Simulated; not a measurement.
**Molecular dynamics of CsLuS2**

input.yaml

```yaml
crystal:
  lattice:
    - [-4.05342, -2.340243, 8.17704]
    - [4.05342, -2.340243, 8.17704]
    - [0.0, 4.680486, 8.17704]
  atoms:
    - { symbol: Cs, position: [0.0, 0.0, 0.0] }
    - { symbol: Lu, position: [0.5, 0.5, 0.5] }
    - { symbol: S, position: [0.7740832, 0.7740832, 0.7740832] }
    - { symbol: S, position: [0.2259168, 0.2259168, 0.2259168] }
    - { symbol: Cs, position: [0.5, 0.5, 0.0] }
    - { symbol: Lu, position: [0.0, 0.0, 0.5] }
    - { symbol: S, position: [0.2740832, 0.2740832, 0.7740832] }
    - { symbol: S, position: [0.7259168, 0.7259168, 0.2259168] }
    - { symbol: Cs, position: [0.5, 0.0, 0.5] }
    - { symbol: Lu, position: [0.0, 0.5, 0.0] }
    - { symbol: S, position: [0.2740832, 0.7740832, 0.2740832] }
    - { symbol: S, position: [0.7259168, 0.2259168, 0.7259168] }
    - { symbol: Cs, position: [0.0, 0.5, 0.5] }
    - { symbol: Lu, position: [0.5, 0.0, 0.0] }
    - { symbol: S, position: [0.7740832, 0.2740832, 0.2740832] }
    - { symbol: S, position: [0.2259168, 0.7259168, 0.7259168] }
basis:
  ecutwfc: 420.0
kpoints:
  mp_grid: { grid: [2, 2, 2] }
hamiltonian:
  xc: pbesol
scf:
  occupations: { method: fermi_dirac, width: 0.17 }
  lower_state_search: "off"
md:
  timestep: 2
  n_steps: 120
  ensemble: nvt_langevin
  temperature: 2000.0
  initial_velocities: maxwell_boltzmann
  seed: 828204
  friction: 0.02
```

Command:

```bash
$ dft run input.yaml --threads 2 --pin off --max-ram 5120MiB --backend cpu --events-out ev --progress --plain --runs-dir out
```

It starts from an unrelaxed structure (largest force component 0.18 eV/Å).

Output, in part (one step line in 2):

```
md step     0: t =     0.00 fs  T =  1875.0 K  F+E_penalty+E_count = -87897.24991683 eV  E_kin = 3.877800 eV  (10 SCF iters)
md step     2: t =     4.00 fs  T =  2093.0 K  F+E_penalty+E_count = -87897.19894494 eV  E_kin = 4.328752 eV  (9 SCF iters)
md step     4: t =     8.00 fs  T =  2199.0 K  F+E_penalty+E_count = -87897.06000711 eV  E_kin = 4.547937 eV  (9 SCF iters)
md step     6: t =    12.00 fs  T =  1884.2 K  F+E_penalty+E_count = -87896.84526213 eV  E_kin = 3.896909 eV  (7 SCF iters)
md step     8: t =    16.00 fs  T =  1976.4 K  F+E_penalty+E_count = -87896.56784433 eV  E_kin = 4.087512 eV  (8 SCF iters)
md step    10: t =    20.00 fs  T =  1957.1 K  F+E_penalty+E_count = -87896.22473421 eV  E_kin = 4.047685 eV  (9 SCF iters)
md step    12: t =    24.00 fs  T =  1520.1 K  F+E_penalty+E_count = -87895.86784704 eV  E_kin = 3.143867 eV  (8 SCF iters)
md step    14: t =    28.00 fs  T =  1186.3 K  F+E_penalty+E_count = -87895.53786469 eV  E_kin = 2.453483 eV  (8 SCF iters)
md step    16: t =    32.00 fs  T =  1084.8 K  F+E_penalty+E_count = -87895.22150413 eV  E_kin = 2.243594 eV  (8 SCF iters)
md step    18: t =    36.00 fs  T =  1106.1 K  F+E_penalty+E_count = -87894.93743148 eV  E_kin = 2.287675 eV  (8 SCF iters)
md step    20: t =    40.00 fs  T =  1142.0 K  F+E_penalty+E_count = -87894.76836477 eV  E_kin = 2.361903 eV  (9 SCF iters)
md step    22: t =    44.00 fs  T =  1076.9 K  F+E_penalty+E_count = -87894.75656404 eV  E_kin = 2.227152 eV  (8 SCF iters)
md step    24: t =    48.00 fs  T =  1299.4 K  F+E_penalty+E_count = -87894.88963444 eV  E_kin = 2.687334 eV  (7 SCF iters)
md step    26: t =    52.00 fs  T =  1576.5 K  F+E_penalty+E_count = -87895.04341314 eV  E_kin = 3.260402 eV  (8 SCF iters)
md step    28: t =    56.00 fs  T =  1635.3 K  F+E_penalty+E_count = -87895.10289266 eV  E_kin = 3.381972 eV  (8 SCF iters)
md step    30: t =    60.00 fs  T =  1522.4 K  F+E_penalty+E_count = -87895.11205138 eV  E_kin = 3.148472 eV  (9 SCF iters)
md step    32: t =    64.00 fs  T =  2198.3 K  F+E_penalty+E_count = -87895.12366168 eV  E_kin = 4.546509 eV  (8 SCF iters)
md step    34: t =    68.00 fs  T =  2597.7 K  F+E_penalty+E_count = -87895.11434594 eV  E_kin = 5.372416 eV  (8 SCF iters)
md step    36: t =    72.00 fs  T =  2359.2 K  F+E_penalty+E_count = -87895.01877338 eV  E_kin = 4.879244 eV  (7 SCF iters)
md step    38: t =    76.00 fs  T =  1965.2 K  F+E_penalty+E_count = -87894.84948940 eV  E_kin = 4.064333 eV  (8 SCF iters)
md step    40: t =    80.00 fs  T =  2091.8 K  F+E_penalty+E_count = -87894.68291372 eV  E_kin = 4.326141 eV  (9 SCF iters)
md step    42: t =    84.00 fs  T =  2001.8 K  F+E_penalty+E_count = -87894.47255234 eV  E_kin = 4.140027 eV  (8 SCF iters)
md step    44: t =    88.00 fs  T =  1521.7 K  F+E_penalty+E_count = -87894.22845425 eV  E_kin = 3.147033 eV  (8 SCF iters)
md step    46: t =    92.00 fs  T =  1220.0 K  F+E_penalty+E_count = -87893.99835969 eV  E_kin = 2.523195 eV  (8 SCF iters)
md step    48: t =    96.00 fs  T =  1431.8 K  F+E_penalty+E_count = -87893.82547586 eV  E_kin = 2.961193 eV  (8 SCF iters)
md step    50: t =   100.00 fs  T =  1677.5 K  F+E_penalty+E_count = -87893.67110994 eV  E_kin = 3.469296 eV  (9 SCF iters)
md step    52: t =   104.00 fs  T =  1537.2 K  F+E_penalty+E_count = -87893.58941063 eV  E_kin = 3.179236 eV  (8 SCF iters)
md step    54: t =   108.00 fs  T =  1641.1 K  F+E_penalty+E_count = -87893.70149993 eV  E_kin = 3.394055 eV  (8 SCF iters)
md step    56: t =   112.00 fs  T =  1954.0 K  F+E_penalty+E_count = -87893.94906978 eV  E_kin = 4.041194 eV  (8 SCF iters)
md step    58: t =   116.00 fs  T =  2070.9 K  F+E_penalty+E_count = -87894.15472904 eV  E_kin = 4.282934 eV  (8 SCF iters)
md step    60: t =   120.00 fs  T =  2123.5 K  F+E_penalty+E_count = -87894.23901519 eV  E_kin = 4.391811 eV  (9 SCF iters)
md step    62: t =   124.00 fs  T =  2128.1 K  F+E_penalty+E_count = -87894.22865507 eV  E_kin = 4.401239 eV  (8 SCF iters)
md step    64: t =   128.00 fs  T =  2105.6 K  F+E_penalty+E_count = -87894.16759550 eV  E_kin = 4.354616 eV  (8 SCF iters)
md step    66: t =   132.00 fs  T =  2011.0 K  F+E_penalty+E_count = -87894.04950346 eV  E_kin = 4.158994 eV  (8 SCF iters)
md step    68: t =   136.00 fs  T =  2328.0 K  F+E_penalty+E_count = -87893.92189205 eV  E_kin = 4.814702 eV  (8 SCF iters)
md step    70: t =   140.00 fs  T =  1974.2 K  F+E_penalty+E_count = -87893.80631115 eV  E_kin = 4.082891 eV  (10 SCF iters)
md step    72: t =   144.00 fs  T =  2084.3 K  F+E_penalty+E_count = -87893.68156894 eV  E_kin = 4.310693 eV  (8 SCF iters)
md step    74: t =   148.00 fs  T =  1994.9 K  F+E_penalty+E_count = -87893.56601399 eV  E_kin = 4.125777 eV  (8 SCF iters)
md step    76: t =   152.00 fs  T =  1880.1 K  F+E_penalty+E_count = -87893.53084287 eV  E_kin = 3.888412 eV  (8 SCF iters)
md step    78: t =   156.00 fs  T =  1934.9 K  F+E_penalty+E_count = -87893.54292073 eV  E_kin = 4.001658 eV  (8 SCF iters)
md step    80: t =   160.00 fs  T =  1704.4 K  F+E_penalty+E_count = -87893.64282691 eV  E_kin = 3.525039 eV  (10 SCF iters)
md step    82: t =   164.00 fs  T =  1473.8 K  F+E_penalty+E_count = -87893.75932065 eV  E_kin = 3.048054 eV  (8 SCF iters)
md step    84: t =   168.00 fs  T =  1816.9 K  F+E_penalty+E_count = -87893.92474774 eV  E_kin = 3.757537 eV  (7 SCF iters)
md step    86: t =   172.00 fs  T =  2222.6 K  F+E_penalty+E_count = -87894.15904201 eV  E_kin = 4.596721 eV  (8 SCF iters)
md step    88: t =   176.00 fs  T =  2414.7 K  F+E_penalty+E_count = -87894.43864595 eV  E_kin = 4.993984 eV  (8 SCF iters)
md step    90: t =   180.00 fs  T =  2533.6 K  F+E_penalty+E_count = -87894.64194586 eV  E_kin = 5.239968 eV  (9 SCF iters)
md step    92: t =   184.00 fs  T =  2346.3 K  F+E_penalty+E_count = -87894.80456130 eV  E_kin = 4.852514 eV  (7 SCF iters)
md step    94: t =   188.00 fs  T =  2229.2 K  F+E_penalty+E_count = -87894.92995489 eV  E_kin = 4.610433 eV  (8 SCF iters)
md step    96: t =   192.00 fs  T =  2428.2 K  F+E_penalty+E_count = -87894.97985778 eV  E_kin = 5.021905 eV  (8 SCF iters)
md step    98: t =   196.00 fs  T =  2293.5 K  F+E_penalty+E_count = -87894.93298679 eV  E_kin = 4.743343 eV  (7 SCF iters)
md step   100: t =   200.00 fs  T =  2102.0 K  F+E_penalty+E_count = -87894.82605171 eV  E_kin = 4.347189 eV  (9 SCF iters)
md step   102: t =   204.00 fs  T =  1897.9 K  F+E_penalty+E_count = -87894.71428654 eV  E_kin = 3.925217 eV  (8 SCF iters)
md step   104: t =   208.00 fs  T =  2038.0 K  F+E_penalty+E_count = -87894.60848948 eV  E_kin = 4.215007 eV  (8 SCF iters)
md step   106: t =   212.00 fs  T =  2151.4 K  F+E_penalty+E_count = -87894.51994650 eV  E_kin = 4.449344 eV  (7 SCF iters)
md step   108: t =   216.00 fs  T =  2337.5 K  F+E_penalty+E_count = -87894.48784933 eV  E_kin = 4.834312 eV  (8 SCF iters)
md step   110: t =   220.00 fs  T =  2288.1 K  F+E_penalty+E_count = -87894.51880653 eV  E_kin = 4.732196 eV  (9 SCF iters)
md step   112: t =   224.00 fs  T =  1884.7 K  F+E_penalty+E_count = -87894.54265888 eV  E_kin = 3.897889 eV  (8 SCF iters)
md step   114: t =   228.00 fs  T =  1892.9 K  F+E_penalty+E_count = -87894.51477115 eV  E_kin = 3.914803 eV  (8 SCF iters)
md step   116: t =   232.00 fs  T =  1656.9 K  F+E_penalty+E_count = -87894.39688036 eV  E_kin = 3.426744 eV  (8 SCF iters)
md step   118: t =   236.00 fs  T =  1405.7 K  F+E_penalty+E_count = -87894.19409999 eV  E_kin = 2.907277 eV  (8 SCF iters)
md step   120: t =   240.00 fs  T =  1386.1 K  F+E_penalty+E_count = -87893.96573723 eV  E_kin = 2.866577 eV  (9 SCF iters)
```

All steps were run. A run of 0.24 ps of so small a system gives no equilibrium averages.

Mean squared displacements from the first frame to the last, about the centre of mass: Cs 0.10 Å², Lu 0.18 Å², S 0.15 Å².

Last frame:

```xyz
16
Lattice="-4.0534 -2.3402 8.1770 4.0534 -2.3402 8.1770 0.0000 4.6805 8.1770" Properties=species:S:1:pos:R:3
Cs -0.376 -0.172 0.220
Lu -0.095 -0.401 12.033
S 0.124 -0.576 18.839
S -0.225 -0.182 5.347
Cs -0.133 -2.376 8.011
Lu -0.221 2.360 4.246
S 0.220 1.996 11.125
S -0.295 -2.403 13.814
Cs -1.833 0.998 8.227
Lu 1.818 -1.011 4.456
S 1.865 -1.837 10.538
S -2.442 1.012 13.961
Cs 1.543 1.125 8.165
Lu -1.943 -1.640 3.698
S -2.216 -1.620 10.615
S 1.784 1.025 13.862
```

The run took 23 min on 2 threads of Intel(R) Xeon(R) Platinum 8488C (Sapphire Rapids), with other jobs on the host, peak memory 1.4 GiB.
